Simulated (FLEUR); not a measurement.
# NbRu (Pm-3m) in FLEUR: further runs

One crystal, NbRu, is run at these levels: PBE; tasks: equation of state.

Everything below comes from runs of FLEUR MaX-R8.1 (later development tree). Logs are shortened: lines on timing, memory, paths and dates and some standing lists are left out, and cuts for length are marked.

**1. The structure**

Symmetry: Pm-3m, No. 221, cubic system. Conventional cell: a = 3.184 Å, b = 3.184 Å, c = 3.184 Å, α = 90.00°, β = 90.00°, γ = 90.00°. Around Ru (site symmetry m-3m) lie 8 Nb at 2.76 Å. Nb (site symmetry m-3m) is surrounded by 8 Ru at 2.76 Å.

**2. Equation of state, PBE, 15.17 Å³/atom (volume scaled by 0.94)**

Contents of inp.xml:

```xml
<?xml version="1.0" encoding="UTF-8" standalone="no"?>
<fleurInput fleurInputVersion="0.39">
   <comment>
      NbRu                                                                                                
   </comment>
   <calculationSetup>
      <cutoffs Kmax="3.8" Gmax="11.8" GmaxXC="11.8" numbands="0"/>
      <scfLoop itmax="60" minDistance="0.00001" maxIterBroyd="15" imix="Anderson" alpha="0.05" precondParam="0.0" spinf="2.0" sdNocoIR="T"/>
      <coreElectrons ctail="T" frcor="F" kcrel="0" coretail_lmax="0"/>
      <xcFunctional name="pbe" relativisticCorrections="F"/>
      <magnetism jspins="1"/>
      <soc l_soc="F" theta="0.0" phi="0.0" spav="F"/>
      <expertModes spex="0" secvar="F"/>
      <geometryOptimization l_f="F" forcealpha="1.0" forcemix="BFGS" epsdisp="0.0005" epsforce="0.0002"/>
      <ldaU l_linMix="F" mixParam="0.05" spinf="1.0"/>
   </calculationSetup>
   <cell>
      <bzIntegration valenceElectrons="29.0" mode="hist" fermiSmearingEnergy="0.00183747">
         <kPointListSelection listName="default-1"/>
         <!-- k-points included here -->
         <xi:include xmlns:xi="http://www.w3.org/2001/XInclude" href="kpts.xml"> </xi:include>
      </bzIntegration>
      <!-- symmetry operations included here -->
      <xi:include xmlns:xi="http://www.w3.org/2001/XInclude" href="sym.xml"> </xi:include>
      <bulkLattice scale="0.9795861087">
         <bravaisMatrix>
            <row-1>    6.0168879807264002     0.0000000000000000     0.0000000000000000</row-1>
            <row-2>    0.0000000000000000     6.0168879807264002     0.0000000000000000</row-2>
            <row-3>    0.0000000000000000     0.0000000000000000     6.0168879807264002</row-3>
         </bravaisMatrix>
      </bulkLattice>
[... 17 lines left out ...]
         <lo type="SCLO" l="3" n="4" eDeriv="2"/>
      </species>
      <species name="Niobium (Nb)" element="Nb" atomicNumber="41">
         <mtSphere radius="2.34" gridPoints="797" logIncrement="0.016"/>
         <atomicCutoffs lmax="10" lnonsphr="8"/>
         <electronConfig flipSpins="F">
            <coreConfig>(1s1/2) (2s1/2) (2p1/2) (2p3/2) (3s1/2) (3p1/2) (3p3/2) (3d3/2) (3d5/2)</coreConfig>
            <valenceConfig>(4s1/2) (4p1/2) (4p3/2) (5s1/2) (4d3/2) (4d5/2)</valenceConfig>
            <stateOccupation state="(5s1/2)" spinUp="0.500000" spinDown="0.500000"/>
            <stateOccupation state="(4d3/2)" spinUp="0.800000" spinDown="0.800000"/>
            <stateOccupation state="(4d5/2)" spinUp="1.200000" spinDown="1.200000"/>
         </electronConfig>
         <energyParameters s="5" p="5" d="4" f="4"/>
         <lo type="SCLO" l="0" n="4" eDeriv="0"/>
         <lo type="SCLO" l="1" n="4" eDeriv="0"/>
         <lo type="SCLO" l="1" n="4" eDeriv="1"/>
         <lo type="SCLO" l="2" n="4" eDeriv="2"/>
         <lo type="SCLO" l="3" n="4" eDeriv="2"/>
      </species>
   </atomSpecies>
   <atomGroups>
      <atomGroup species="Ruthenium (Ru)">
         <relPos label="                   1">1.000/2.000 1.000/2.000 1.000/2.000</relPos>
         <force calculate="T" relaxXYZ="TTT"/>
      </atomGroup>
      <atomGroup species="Niobium (Nb)">
         <relPos label="                   2">.0000000000 .0000000000 .0000000000</relPos>
         <force calculate="T" relaxXYZ="TTT"/>
      </atomGroup>
   </atomGroups>
   <output dos="F" band="F" slice="F">
      <checks vchk="F" cdinf="F"/>
      <bandDOS minEnergy="-.5*Htr" maxEnergy="0.5*Htr" sigma="0.015" storeEVData="T"/>
      <vacuumDOS vacdos="F" integ="F" star="F" nstars="0" locx1="0.0" locy1="0.0" locx2="0.0" locy2="0.0" nstm="0" tworkf="0.0"/>
      <unfoldingBand unfoldBand="F" supercellX="1" supercellY="1" supercellZ="1"/>
      <plotting iplot="0" polar="F">
         <plot TwoD="T" vec1="  1.0  0.0  0.0" vec2="  0.0  1.0  0.0" vec3="  0.0  0.0  1.0" zero="  0.0  0.0  0.0" file="plot"/>
      </plotting>
      <chargeDensitySlicing numkpt="0" minEigenval="0.0" maxEigenval="0.0" nnne="0" pallst="F"/>
      <specialOutput eonly="F"/>
      <moessbauerParams electricFieldGradient="T" isomerShift="T" coreHyperfine="T" valenceHyperfine="T"/>
      <magneticCircularDichroism mcd="F" energyLo="-10.0" energyUp="0.0"/>
   </output>
  <!-- We include the file relax.xml here to enable relaxations (see documentation) -->
  <xi:include xmlns:xi="http://www.w3.org/2001/XInclude" href="relax.xml"> <xi:fallback/> </xi:include>
</fleurInput>
```

Potentials or basis: all-electron, FLAPW.

On the command line:

```bash
inpgen -f crystal.txt -profile fastHighL
# inp.xml edited to the form shown
fleur_MPI
```

Output:

```text
Welcome to FLEUR        (www.flapw.de)
      MaX-Release 8.1          (www.max-centre.eu)

 ========== k-point set info ==========
 Selected k-point list: default-1
 k-point list type: mesh
 8 x 8 x 8
 Number of k points: 35

 ------------Calculation Setup---------------------------
 Number of MPI-tasks      :            1
 Number of PE/node        :            1
 Number of OMP-threads    :            1
 Most efficient MPI parallelization for:
           1           5           7          35
 Additional eigenvalue parallelization possible
 Number of basis functions:          267
 Approximate size of matrices (H+S) per k-point:         0.001 GB
 --------------------------------------------------------
 Iteration:     1   Distance:      15.38079855 me/bohr^3
 Iteration:     2   Distance:      14.21607608 me/bohr^3
 Iteration:     3   Distance:       6.74042699 me/bohr^3
 Iteration:     4   Distance:       4.88928788 me/bohr^3
 Iteration:     5   Distance:      10.01425751 me/bohr^3
 Iteration:     6   Distance:       2.29850261 me/bohr^3
 Iteration:     7   Distance:       1.87570812 me/bohr^3
 Iteration:     8   Distance:       0.48663006 me/bohr^3
 Iteration:     9   Distance:       0.38248152 me/bohr^3
 Iteration:    10   Distance:       0.07121771 me/bohr^3
 Iteration:    11   Distance:       0.06865560 me/bohr^3
 Iteration:    12   Distance:       0.00563154 me/bohr^3
 Iteration:    13   Distance:       0.00912418 me/bohr^3
 Iteration:    14   Distance:       0.00037251 me/bohr^3
 Iteration:    15   Distance:       0.00036815 me/bohr^3
 Iteration:    16   Distance:       0.00025853 me/bohr^3
 Iteration:    17   Distance:       0.00017167 me/bohr^3
 Iteration:    18   Distance:       0.00006205 me/bohr^3
 Iteration:    19   Distance:       0.00001484 me/bohr^3
 Iteration:    20   Distance:       0.00000444 me/bohr^3

 ********************************************************************
 Run finished successfully
 Stop message:
   all done
 ********************************************************************
```

Run time: 28 s. Hardware: 1 thread of Arm Neoverse V1, shared host; peak memory 0.06 GiB.

Results:

```
Free energy                                           : -227278.8459 eV
Band gap on the k mesh                                : none (metal or under the smearing width)
Valence electrons inside the program's atomic spheres : Ru 14.28; Nb 10.55 (radii Ru 2.34, Nb 2.34 bohr)
```

Caveat: the plane-wave cutoff is short for the semicore states, which can make moduli rough.

**3. Equation of state, PBE, 15.49 Å³/atom (volume scaled by 0.96)**

Changes to inp.xml since step 2:

```diff
@@ -24,3 +24,3 @@
       <xi:include xmlns:xi="http://www.w3.org/2001/XInclude" href="sym.xml"> </xi:include>
-      <bulkLattice scale="0.9795861087">
+      <bulkLattice scale="0.9864848297">
          <bravaisMatrix>
```

Potentials or basis: all-electron, FLAPW.

On the command line:

```bash
inpgen -f crystal.txt -profile fastHighL
# inp.xml edited to the form shown
fleur_MPI
```

Run time: 29 s. Hardware: 1 thread of Arm Neoverse V1, shared host; peak memory 0.07 GiB.

The run converged. Its results:

- Free energy: -227278.8882 eV
- Band gap on the k mesh: none (metal or under the smearing width)
- Valence electrons inside the program's atomic spheres: Ru 14.25; Nb 10.52 (radii Ru 2.34, Nb 2.34 bohr)

Caveat: the plane-wave cutoff is short for the semicore states, which can make moduli rough.

**4. Equation of state, PBE, 15.82 Å³/atom (volume scaled by 0.98)**

Changes to inp.xml since step 3:

```diff
@@ -24,3 +24,3 @@
       <xi:include xmlns:xi="http://www.w3.org/2001/XInclude" href="sym.xml"> </xi:include>
-      <bulkLattice scale="0.9864848297">
+      <bulkLattice scale="0.9932883884">
          <bravaisMatrix>
```

On the command line:

```bash
inpgen -f crystal.txt -profile fastHighL
# inp.xml edited to the form shown
fleur_MPI
```

Run time: 28 s. Hardware: 1 thread of Arm Neoverse V1, shared host; peak memory 0.07 GiB.

Results (log left out):

- Free energy: -227278.9086 eV
- Band gap on the k mesh: none (metal or under the smearing width)
- Valence electrons inside the program's atomic spheres: Ru 14.22; Nb 10.48 (radii Ru 2.34, Nb 2.34 bohr)

Caveat: the plane-wave cutoff is short for the semicore states, which can make moduli rough.

**5. Equation of state, PBE, 16.14 Å³/atom**

Changes to inp.xml since step 4:

```diff
@@ -24,3 +24,3 @@
       <xi:include xmlns:xi="http://www.w3.org/2001/XInclude" href="sym.xml"> </xi:include>
-      <bulkLattice scale="0.9932883884">
+      <bulkLattice scale="1.0000000000">
          <bravaisMatrix>
```

On the command line:

```bash
inpgen -f crystal.txt -profile fastHighL
# inp.xml edited to the form shown
fleur_MPI
```

Wall time 29 s (1 thread of Arm Neoverse V1, shared host); peak memory 0.07 GiB.

It converged, with:

```
Free energy                                           : -227278.9091 eV
Band gap on the k mesh                                : none (metal or under the smearing width)
Valence electrons inside the program's atomic spheres : Ru 14.19; Nb 10.45 (radii Ru 2.34, Nb 2.34 bohr)
```

Caveat: the plane-wave cutoff is short for the semicore states, which can make moduli rough.

**6. Equation of state, PBE, 16.46 Å³/atom (volume scaled by 1.02)**

Changes to inp.xml since step 5:

```diff
@@ -24,3 +24,3 @@
       <xi:include xmlns:xi="http://www.w3.org/2001/XInclude" href="sym.xml"> </xi:include>
-      <bulkLattice scale="1.0000000000">
+      <bulkLattice scale="1.0066227096">
          <bravaisMatrix>
```

Potentials or basis: all-electron, FLAPW.

On the command line:

```bash
inpgen -f crystal.txt -profile fastHighL
# inp.xml edited to the form shown
fleur_MPI
```

Wall time 28 s (1 thread of Arm Neoverse V1, shared host); peak memory 0.07 GiB.

Results (log left out):

```yaml
Free_energy: -227278.8923 eV
Band_gap_on_the_k_mesh: none (metal or under the smearing width)
Valence_electrons_inside_the_program's_atomic_spheres: Ru 14.16; Nb 10.42 (radii Ru 2.34, Nb 2.34 bohr)
```

Caveat: the plane-wave cutoff is short for the semicore states, which can make moduli rough.

**7. Equation of state, PBE, 16.79 Å³/atom (volume scaled by 1.04)**

Changes to inp.xml since step 6:

```diff
@@ -24,3 +24,3 @@
       <xi:include xmlns:xi="http://www.w3.org/2001/XInclude" href="sym.xml"> </xi:include>
-      <bulkLattice scale="1.0066227096">
+      <bulkLattice scale="1.0131594038">
          <bravaisMatrix>
```

On the command line:

```bash
inpgen -f crystal.txt -profile fastHighL
# inp.xml edited to the form shown
fleur_MPI
```

Run time: 30 s. Hardware: 1 thread of Arm Neoverse V1, shared host; peak memory 0.07 GiB.

Results (log left out):

* Free energy: -227278.8584 eV
* Band gap on the k mesh: none (metal or under the smearing width)
* Valence electrons inside the program's atomic spheres: Ru 14.13; Nb 10.39 (radii Ru 2.34, Nb 2.34 bohr)

Caveat: the plane-wave cutoff is short for the semicore states, which can make moduli rough.

**8. Equation of state, PBE, 17.11 Å³/atom (volume scaled by 1.06)**

Changes to inp.xml since step 7:

```diff
@@ -24,3 +24,3 @@
       <xi:include xmlns:xi="http://www.w3.org/2001/XInclude" href="sym.xml"> </xi:include>
-      <bulkLattice scale="1.0131594038">
+      <bulkLattice scale="1.0196128224">
          <bravaisMatrix>
```

On the command line:

```bash
inpgen -f crystal.txt -profile fastHighL
# inp.xml edited to the form shown
fleur_MPI
```

Run time: 30 s. Hardware: 1 thread of Arm Neoverse V1, shared host; peak memory 0.07 GiB.

It converged, with:

```yaml
Free_energy: -227278.8103 eV
Band_gap_on_the_k_mesh: none (metal or under the smearing width)
Valence_electrons_inside_the_program's_atomic_spheres: Ru 14.11; Nb 10.37 (radii Ru 2.34, Nb 2.34 bohr)
```

Caveat: the plane-wave cutoff is short for the semicore states, which can make moduli rough.

**9. Equation of state, PBE**

Potentials or basis: all-electron, FLAPW.

This step only gathers the single runs of the series.

Results:

```
Equilibrium volume : 15.99 Å³/atom
Bulk modulus       : 230 GPa
```

Energy against volume, from the lowest point:
| volume (Å³/atom) | energy (meV/atom) |
| --- | --- |
| 15.171 | 31.59 |
| 15.494 | 10.47 |
| 15.817 | 0.26 |
| 16.139 | 0.00 |
| 16.462 | 8.43 |
| 16.785 | 25.36 |
| 17.108 | 49.41 |

Caveat: the plane-wave cutoff is short for the semicore states, which can make moduli rough.
